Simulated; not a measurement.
**GeSb4Te7: relaxing cell and atoms**

Aim: for GeSb4Te7, one run (relaxing cell and atoms).

Method: DFT LDA, scalar-relativistic, plane waves, PAW.

**What was measured.**

The ambient phase is trigonal, $P\bar{3}m1$. Powder X-ray diffraction at room temperature on pulverised flux-grown crystals, with a composition very close to 1:4:7, gives $a = 4.23$ Å and $c = 23.82$ Å in the hexagonal cell [1]. Thermal expansion makes these lengths larger than static ones by a few tenths of a per cent. Ge and Sb are known to mix on the cation sites in this compound, so an ordered cell is an idealisation.

A heat-capacity fit with electronic, $T^3$ and $T^5$ terms yields a Sommerfeld coefficient of 2.43 mJ/(mol K$^2$) and a Debye temperature of 187.5 K [1]. The crystal is naturally doped and metallic, so the former should be compared at a matching carrier density; the latter tests the low-frequency acoustic phonons, not the whole spectrum.

Raman modes lie at 106 cm$^{-1}$ ($E_g$) and 121 cm$^{-1}$ ($A_{1g}$) at about 3.3 GPa [1], and call for a cell compressed to that pressure.

Resistance measurements on compression show superconductivity emerging near 11 GPa, together with a jump in room-temperature resistance that suggests a possible phase transition out of the ambient phase [1]. This pressure is a tentative marker on compression, not an equilibrium pressure to be matched by enthalpy differences.

Sources

[1] "Multiple superconducting phases driven by pressure in the topological insulator GeSb4Te7" (2023, arXiv:2311.14472)

The values used for the comparison:

“Multiple superconducting phases driven by pressure in the topological insulator GeSb4Te7”, 2023, arxiv:2311.14472 reports, for a bulk crystal of GeSb4Te7 at 300 K: lattice constant a 4.23 Å; lattice constant c 23.82 Å.

The results are compared with them further down.

### 1 Starting point

The structure is trigonal, space group P-3m1 (No. 164). Conventional cell: a = 4.289 Å, b = 4.289 Å, c = 24.638 Å, α = 90.00°, β = 90.00°, γ = 120.00°. Around Ge (site symmetry -3m) lie 6 Te at 3.00 Å. Around Sb (site symmetry 3m) lie 6 Te at 3.01 to 3.18 Å. Around Sb (site symmetry 3m) lie 6 Te at 3.00 to 3.19 Å. Te (site symmetry 3m) is surrounded by 3 Sb at 3.01 Å. Te (site symmetry 3m) has 3 Sb at 3.00 Å as nearest neighbours. Around Te (site symmetry 3m) lie 3 Ge at 3.00 Å and 3 Sb at 3.19 Å. Around Te (site symmetry -3m) lie 6 Sb at 3.18 Å.

Structure file:

```xyz
12
Lattice="4.2893 0.0000 0.0000 -2.1447 3.7146 0.0000 0.0000 0.0000 24.6378" Properties=species:S:1:pos:R:3 pbc="T T T"
Ge    0.0000    0.0000   12.3189
Sb    2.1447    1.2382   22.6396
Sb    0.0000    2.4764    8.6171
Sb    0.0000    2.4764    1.9982
Sb    2.1447    1.2382   16.0207
Te    0.0000    2.4764   20.9355
Te    2.1447    1.2382    3.7023
Te    0.0000    0.0000   17.7140
Te    2.1447    1.2382   10.6286
Te    0.0000    2.4764   14.0092
Te    0.0000    0.0000    0.0000
Te    0.0000    0.0000    6.9238
```

### 2 Relaxing cell and atoms: GeSb4Te7, no spin

Contents of input.yaml:

```yaml
crystal:
  lattice:
    - [4.2893002584, 0.0, 0.0]
    - [-2.1446501292, 3.7146429882, 0.0]
    - [0.0, 0.0, 24.63777845]
  atoms:
    - { symbol: Ge, position: [0.0, 0.0, 0.5] }
    - { symbol: Sb, position: [0.66666667, 0.33333333, 0.91889862] }
    - { symbol: Sb, position: [0.33333333, 0.66666667, 0.3497515] }
    - { symbol: Sb, position: [0.33333333, 0.66666667, 0.08110138] }
    - { symbol: Sb, position: [0.66666667, 0.33333333, 0.6502485] }
    - { symbol: Te, position: [0.33333333, 0.66666667, 0.84973187] }
    - { symbol: Te, position: [0.66666667, 0.33333333, 0.15026813] }
    - { symbol: Te, position: [0.0, 0.0, 0.71897829] }
    - { symbol: Te, position: [0.66666667, 0.33333333, 0.4313943] }
    - { symbol: Te, position: [0.33333333, 0.66666667, 0.5686057] }
    - { symbol: Te, position: [0.0, 0.0, 0.0] }
    - { symbol: Te, position: [0.0, 0.0, 0.28102171] }
scf:
  occupations: { method: gaussian, width: 0.03 }
output:
  forces: true
  stress: true
  eigenvalues: true
hamiltonian:
  xc: lda
kpoints:
  mp_grid: { grid: [10, 10, 2] }
relax:
  f_tol: 0.003
  max_steps: 60
  cell: { stress_tol: 0.03 }
```

Command:

```
dft run input.yaml --threads 8 --pin off --max-ram 16384MiB --backend cpu --events-out ev --progress --plain --runs-dir out
```

What it wrote:

```text
Warning: RAYON_NUM_THREADS=8 ignored (pool sized by the plan → 8); use --threads N
Engine: dft, aarch64-unknown-linux-gnu
Pseudopotentials: kind: paw
Pseudopotential: Ge, paw, valence charge 14, recommended cutoff 420 eV (normal), Ge.paw
Pseudopotential: Sb, paw, valence charge 15, recommended cutoff 420 eV (normal), Sb.paw
Pseudopotential: Te, paw, valence charge 16, recommended cutoff 420 eV (normal), Te.paw
Functional definition: SPW92
  exchange = slater_x
  correlation = pw_c
Crystal: 12 atoms, lattice volume = 392.559 Å³
Basis set: ecut = 420 eV, 7661 PW (Γ)
Bands: 112, of which v1, the nominal top of the filled ones, is band 93 counted from 1 (92 counted from 0)
Symmetry: 12 space group operations
Space group: P-3m1 (ITA 164), of the structure as read, at distance tolerance 7.3e-5 Å
k-points: 28 of 200
Non-local potential: Ge, projectors of the file, l = 0: 2, l = 1: 2, l = 2: 3, l = 3: 1
Non-local potential: Sb, projectors of the file, l = 0: 2, l = 1: 2, l = 2: 2, l = 3: 2
Non-local potential: Te, projectors of the file, l = 0: 2, l = 1: 2, l = 2: 2, l = 3: 2
PAW form: soft (Blöchl's): semilocal exchange-correlation on the pseudo side does not see the compensation charge
PAW frozen core: Ge, regenerated for the run's functional, and the local potential with it (the file was generated under x = pbe(κ = 0.804, μ = 0.2195149727645171), c = pbe(β = 0.06672455060314922))
PAW frozen core: Sb, regenerated for the run's functional, and the local potential with it (the file was generated under x = pbe(κ = 0.804, μ = 0.2195149727645171), c = pbe(β = 0.06672455060314922))
PAW frozen core: Te, regenerated for the run's functional, and the local potential with it (the file was generated under x = pbe(κ = 0.804, μ = 0.2195149727645171), c = pbe(β = 0.06672455060314922))
PAW one-centre angular grid: Ge, 590 points (default); XC on 64 Gauss nodes
PAW one-centre angular grid: Sb, 590 points (default); XC on 64 Gauss nodes
PAW one-centre angular grid: Te, 590 points (default); XC on 64 Gauss nodes
Initial density: superposition of atomic densities (neutral atoms: chi_scale 0, normalization atom), corrected by the library's trained network
Initial wavefunctions: pseudopotential atomic-orbital guess
Functional: x = slater, c = lda
SCF iter   1: F=—  HF=-77350.454099 eV  |F-HF|=—  |Δ(HF+E_count)|=         —  Δρ=4.94e-3  dr2=7.11e-2  ethr=1.77e-3  ⟨swp⟩=6.4  Hψ=11846  notcnv=0  defer=42
preconditioner: auto → Resta (q_TF=auto, 2.409 Å⁻¹)  ε∞=4.5  [insulator: Δε(μ)=0.341 eV  Ē_g=8.184 eV  σ=0.030 eV  W_gap=1.00  n_scr=96 (ndim 8)  ℏωp=15.2 eV  f_vac=0.029  D(μ)=0.00/eV (n_scr^D=0)  ε∞_Penn≈4.5]
SCF iter   2: F=—  HF=-77350.431061 eV  |F-HF|=—  |Δ(HF+E_count)|=   2.30e-2  Δρ=2.70e-3  dr2=5.61e-2  ethr=3.82e-5  ⟨swp⟩=2.3  Hψ=4640  notcnv=0  defer=334
SCF iter   3: F=—  HF=-77350.431748 eV  |F-HF|=—  |Δ(HF+E_count)|=   6.87e-4  Δρ=1.47e-3  dr2=1.29e-1  ethr=3.02e-5  ⟨swp⟩=2.2  Hψ=3466  notcnv=0  defer=334
SCF iter   4: F=—  HF=-77350.424339 eV  |F-HF|=—  |Δ(HF+E_count)|=   7.41e-3  Δρ=3.09e-4  dr2=6.82e-4  ethr=3.02e-5  ⟨swp⟩=1.5  Hψ=3596  notcnv=0  defer=337
SCF iter   5: F=—  HF=-77350.424165 eV  |F-HF|=—  |Δ(HF+E_count)|=   1.73e-4  Δρ=1.41e-4  dr2=3.33e-4  ethr=3.67e-7  ⟨swp⟩=2.8  Hψ=5221  notcnv=0  defer=340
SCF iter   6: F=—  HF=-77350.424130 eV  |F-HF|=—  |Δ(HF+E_count)|=   3.54e-5  Δρ=4.33e-5  dr2=3.83e-5  ethr=1.79e-7  ⟨swp⟩=2.0  Hψ=3277  notcnv=0  defer=340
SCF iter   7: F=—  HF=-77350.423939 eV  |F-HF|=—  |Δ(HF+E_count)|=   1.91e-4  Δρ=1.86e-5  dr2=1.72e-6  ethr=2.06e-8  ⟨swp⟩=2.0  Hψ=3180  notcnv=0  defer=340
SCF iter   8: F=—  HF=-77350.423939 eV  |F-HF|=—  |Δ(HF+E_count)|=   8.55e-8  Δρ=5.97e-6  dr2=2.08e-7  ethr=9.26e-10  ⟨swp⟩=2.1  Hψ=3759  notcnv=0  defer=340
SCF iter   9: F=-77350.423939 eV  HF=-77350.423939 eV  |F-HF|=9.62e-9  |Δ(HF+E_count)|=   1.41e-8  Δρ=1.58e-6  dr2=2.15e-8  ethr=5.38e-11  ⟨swp⟩=12.1  Hψ=16331  notcnv=0
SCF 1 converged in 9 iterations: F = -77350.423939 eV  dr2 = 2.15e-8
relax step   1: F+E_penalty+E_count = -77350.42393909 eV  Δ(F+E_penalty+E_count) = +0.000e0 eV  max|allowed force component| = 1.275e-1 eV/Å  Δτ_max = 0.0000 Å  P = -2.667 GPa  Ω = 392.559 Å³  (9 SCF iters, dr2 threshold 1.00e-7 eV, accepted)
[... from here on, the SCF cycles and remarks between the steps are left out ...]
relax step   2: F+E_penalty+E_count = -77350.64483520 eV  Δ(F+E_penalty+E_count) = -2.209e-1 eV  max|allowed force component| = 1.798e-1 eV/Å  Δτ_max = 0.1804 Å  P = +1.997 GPa  Ω = 348.668 Å³  energy of the carried Pulay correction = +1.014e-2 eV  (7 SCF iters, dr2 threshold 1.20e-6 eV, accepted)
relax step   3: F+E_penalty+E_count = -77350.74190678 eV  Δ(F+E_penalty+E_count) = -9.707e-2 eV  max|allowed force component| = 9.623e-2 eV/Å  Δτ_max = 0.0445 Å  P = +0.086 GPa  Ω = 359.755 Å³  energy of the carried Pulay correction = +7.403e-3 eV  (6 SCF iters, dr2 threshold 1.20e-6 eV, accepted)
relax step   4: F+E_penalty+E_count = -77350.75501892 eV  Δ(F+E_penalty+E_count) = -1.311e-2 eV  max|allowed force component| = 5.981e-2 eV/Å  Δτ_max = 0.0846 Å  P = +0.131 GPa  Ω = 356.370 Å³  energy of the carried Pulay correction = +8.227e-3 eV  (7 SCF iters, dr2 threshold 5.79e-7 eV, accepted)
relax step   5: F+E_penalty+E_count = -77350.75622773 eV  Δ(F+E_penalty+E_count) = -1.209e-3 eV  max|allowed force component| = 1.067e-2 eV/Å  Δτ_max = 0.0241 Å  P = -0.005 GPa  Ω = 357.749 Å³  energy of the carried Pulay correction = +7.890e-3 eV  (9 SCF iters, dr2 threshold 2.24e-7 eV, accepted)
relax step   6: F+E_penalty+E_count = -77350.75634563 eV  Δ(F+E_penalty+E_count) = -1.179e-4 eV  max|allowed force component| = 1.094e-3 eV/Å  Δτ_max = 0.0054 Å  P = -0.008 GPa  Ω = 357.612 Å³  energy of the carried Pulay correction = +7.923e-3 eV  (6 SCF iters, dr2 threshold 7.11e-9 eV, accepted)
relax step   7: F+E_penalty+E_count = -77350.74924126 eV  Δ(F+E_penalty+E_count) = +7.104e-3 eV  max|allowed force component| = 1.036e-3 eV/Å  Δτ_max = 0.0000 Å  P = -0.015 GPa  Ω = 357.612 Å³  stress off target by 3.00e-2 GPa  SCF on the basis re-selected at this cell (its energy is not comparable with the rows above)  (7 SCF iters)
basis re-selected at this cell: Δ(F+E_penalty+E_count) = +7.104e-3 eV, ΔP = -0.007 GPa vs the last step (what re-selecting the basis moved, of the pressure what is left beyond the Pulay correction that the steps carried, after the strain that the cell walked since its last selection, with what the two solves' SCF thresholds leave and, on support functions, any second-order correction that the steps lacked; it is no measure of the basis error at this ecutwfc). The dense FFT grid was sized anew with the basis: this SCF ran on 30×30×160 points, the steps before it on 30×30×180, so part of this shift can come from that change (see relax.cell in the input reference). This SCF's stress stands 3.00e-2 GPa from its target on what of the cell is left free (relax.cell.stress_tol is 3.00e-2 GPa) and its largest allowed force component is 1.04e-3 eV/Å (relax.f_tol is 3.00e-3 eV/Å): within both
SCF converged after 7 iterations
Free energy (F): -77350.749241 eV
Harris-Foulkes:  -77350.749241 eV  (|F-HF|=1.46e-11)
Internal energy: -77350.749021 eV  (E = F + TS)
E sigma→0 (E₀):  -77350.749131 eV
Entropy (-TS):   -0.000220 eV (-0.018 meV/atom)
Fermi energy:    10.007089 eV
--- Per-component energies (eV) ---
  E_band       = -2565.421244
  E_kinetic    = 2218.104310
  E_local      = -17412.630782  (includes V_loc(G=0)·N_el)
  E_nonlocal   = -254.526021
  E_hartree    = 9515.960703
  E_xc         = -1497.331514
  E_vxc        = -1192.707392  (∫ρ·V_xc dr)
  E_paw        = -51206.745249  (= ΣΔE_a)
  E_vpaw       = -4955.581711  (= ΣTr[D̂ρ^β])
  E_aug_tail   = -0.001134  (compensation charges beyond the density's cutoff)
  E_ewald      = -18722.473584
  E_core_change = 8.894249  (= ΣΔE_core)
  E_smearing   = -0.000220  (= −TS)
  E_closure    = -0.000000  (closes the sum)
  Σ components = -77350.749241   (vs F -77350.749241, Δ=0.00e0)
--- Forces (eV/Å), atoms counted from 1 ---
  atom   1  Ge     0.00000000     0.00000000     0.00000000
  atom   2  Sb     0.00000000     0.00000000    -0.00049391
  atom   3  Sb     0.00000000     0.00000000     0.00035405
  atom   4  Sb    -0.00000000    -0.00000000     0.00049391
  atom   5  Sb    -0.00000000    -0.00000000    -0.00035405
  atom   6  Te    -0.00000000    -0.00000000     0.00103587
  atom   7  Te     0.00000000     0.00000000    -0.00103587
  atom   8  Te     0.00000000     0.00000000    -0.00089007
  atom   9  Te    -0.00000000    -0.00000000     0.00016559
  atom  10  Te     0.00000000     0.00000000    -0.00016559
  atom  11  Te     0.00000000     0.00000000     0.00000000
  atom  12  Te    -0.00000000    -0.00000000     0.00089007
  max |Σ_I F_I| component: 5.49e-18 eV/Å
--- Stress (GPa, compression-positive) ---
       -0.007995      -0.000000      -0.000000
       -0.000000      -0.007995      -0.000000
       -0.000000      -0.000000      -0.029999
  P = ⅓ Tr σ = -0.0153 GPa (-0.153 kbar)
--- Band table (eV; the first three rows and the last of 28) ---
  k-point 0: bands = ["-27.1971", "-27.1971", "-27.1971", "-27.1971", "-27.1926", "-27.1926", "-27.1900", "-27.1900", "-27.1900", "-27.1900", "-27.1765", "-27.1765", "-27.1765", "-27.1765", "-27.1757", "-27.1757", "-27.1724", "-27.1724", "-27.1724", "-27.1724", "-27.0358", "-27.0295", "-27.0295", "-27.0206", "-27.0206", "-27.0205", "-27.0201", "-27.0196", "-27.0196", "-27.0057", "-27.0057", "-27.0054", "-27.0054", "-26.9982", "-26.9982", "-19.6899", "-19.6899", "-19.6898", "-19.6898", "-19.6866", "-19.6866", "-19.6863", "-19.6863", "-19.6856", "-19.6856", "-19.6838", "-19.6838", "-19.6838", "-19.6838", "-19.6832", "-19.6828", "-19.6800", "-19.6800", "-19.6795", "-19.6795", "-15.1343", "-15.1343", "-15.1269", "-15.1256", "-15.1256", "-3.7638", "-3.5758", "-3.4997", "-2.9854", "-2.7146", "-1.8819", "-1.8475", "0.7683", "0.7908", "1.9627", "2.5608", "3.7260", "6.6200", "7.3146", "7.6497", "7.6497", "7.7136", "7.7136", "7.7683", "7.7683", "7.7721", "7.9487", "7.9487", "8.1344", "8.1344", "8.4408", "8.4408", "8.5361", "8.5361", "8.5763", "8.6275", "9.5241", "9.7784", "10.1889", "10.1889", "10.2327", "10.2327", "10.3652", "10.3774", "10.9513", "10.9513", "11.0467", "11.4527", "11.4527", "11.5830", "12.1894", "12.2776", "12.2776", "14.1527", "14.5488", "14.6758", "14.9880"]
[... 3 lines left out ...]
--- Relaxed structure (6 steps of the walk, 6 accepted, 1 SCFs on fresh bases) ---
  F+E_penalty+E_count = -77350.74924126 eV   max|allowed force component| = 1.036e-3 eV/Å   (the final SCF, on the basis selected at the relaxed cell)
  cell:  # Å, volume = 357.6119 Å³
    - [4.22917955091238, 6.017147219512501e-34, -2.443143484515291e-17]
    - [-2.11458977545619, 3.6625769282557847, 1.2215717422576476e-17]
    - [-1.4033437686121355e-16, 1.5164317324198185e-31, 23.087082781022136]
  atoms:
    - { symbol: Ge, position: [3.0814879110195774e-33, -4.557988006120412e-35, 0.5] }
    - { symbol: Sb, position: [0.6666666666666666, 0.3333333333333333, 0.9154866137835396] }
    - { symbol: Sb, position: [0.3333333333333333, 0.6666666666666666, 0.3436253141600311] }
    - { symbol: Sb, position: [0.3333333333333333, 0.6666666666666666, 0.08451338621646066] }
    - { symbol: Sb, position: [0.6666666666666666, 0.3333333333333333, 0.6563746858399689] }
    - { symbol: Te, position: [0.3333333333333333, 0.6666666666666666, 0.8415682880978699] }
    - { symbol: Te, position: [0.6666666666666666, 0.3333333333333333, 0.1584317119021302] }
    - { symbol: Te, position: [4.727257003309523e-18, 5.7516947983524944e-33, 0.7300975310749566] }
    - { symbol: Te, position: [0.6666666666666666, 0.3333333333333333, 0.4289626353215377] }
    - { symbol: Te, position: [0.3333333333333333, 0.6666666666666666, 0.5710373646784623] }
    - { symbol: Te, position: [-2.185250086889472e-34, 2.692487113958437e-35, -7.921022240030363e-20] }
    - { symbol: Te, position: [-4.727257003309514e-18, -5.8620271370047224e-33, 0.2699024689250436] }
```

Run time: 2.4 min. Hardware: 8 threads of Arm Neoverse N1, shared host; peak memory 2.4 GiB.

Relaxation path:

```
step  E - E(step 1) (eV/cell)  largest force component (eV/Å)  pressure (GPa)  volume (Å³)
   1                   0.0000                          0.1275           -2.67       392.56
   2                  -0.2209                          0.1798            2.00       348.67
   3                  -0.3180                          0.0962            0.09       359.76
   4                  -0.3311                          0.0598            0.13       356.37
   5                  -0.3323                          0.0107            0.00       357.75
   6                  -0.3324                          0.0011           -0.01       357.61
   7                  -0.3253                          0.0010           -0.02       357.61
```

Step 1 is the start. Step 7 repeats the geometry before it on a plane-wave basis chosen anew for that cell, so its energy need not be comparable with the rows above.

|  | before | after | change |
| --- | --- | --- | --- |
| a (Å) | 4.289 | 4.229 | -1.4 % |
| b (Å) | 4.289 | 4.229 | -1.4 % |
| c (Å) | 24.638 | 23.087 | -6.3 % |
| volume (Å³/atom) | 32.71 | 29.80 | -8.9 % |
| shortest distance (Å) | 2.998 | 2.941 | -1.9 % |
| space group (0.01 Å) | P-3m1 | P-3m1 | same |

Forces and stress were held to the start's 12 operations: a distortion of lower symmetry was not tested.

### 3 Results

| step | volume (Å³/atom) | pressure (GPa) | energy (eV) | gap on the mesh (eV) | time |
| --- | --- | --- | --- | --- | --- |
| 2 | 29.80 | 0.0 | -77350.749 | 0.00 | 2.4 min |

```
            quantity                                                                        value
relaxed cell, step 2  a = 4.229 Å, b = 4.229 Å, c = 23.087 Å, α = 90.00°, β = 90.00°, γ = 120.00°
```

In words: A measured lattice constant a of GeSb4Te7 is 4.23 Å (300 K; “Multiple superconducting phases driven by pressure in the topological insulator GeSb4Te7”, 2023, arxiv:2311.14472); the calculated 4.229 Å misses it by 0.0 %. Against the measured lattice constant c of GeSb4Te7, 23.82 Å (300 K; “Multiple superconducting phases driven by pressure in the topological insulator GeSb4Te7”, 2023, arxiv:2311.14472), the calculated 23.087 Å is off by -3.1 %. That is the cell relaxed with LDA, without thermal expansion or zero-point motion. Spin-orbit coupling is left out for Sb, Te.
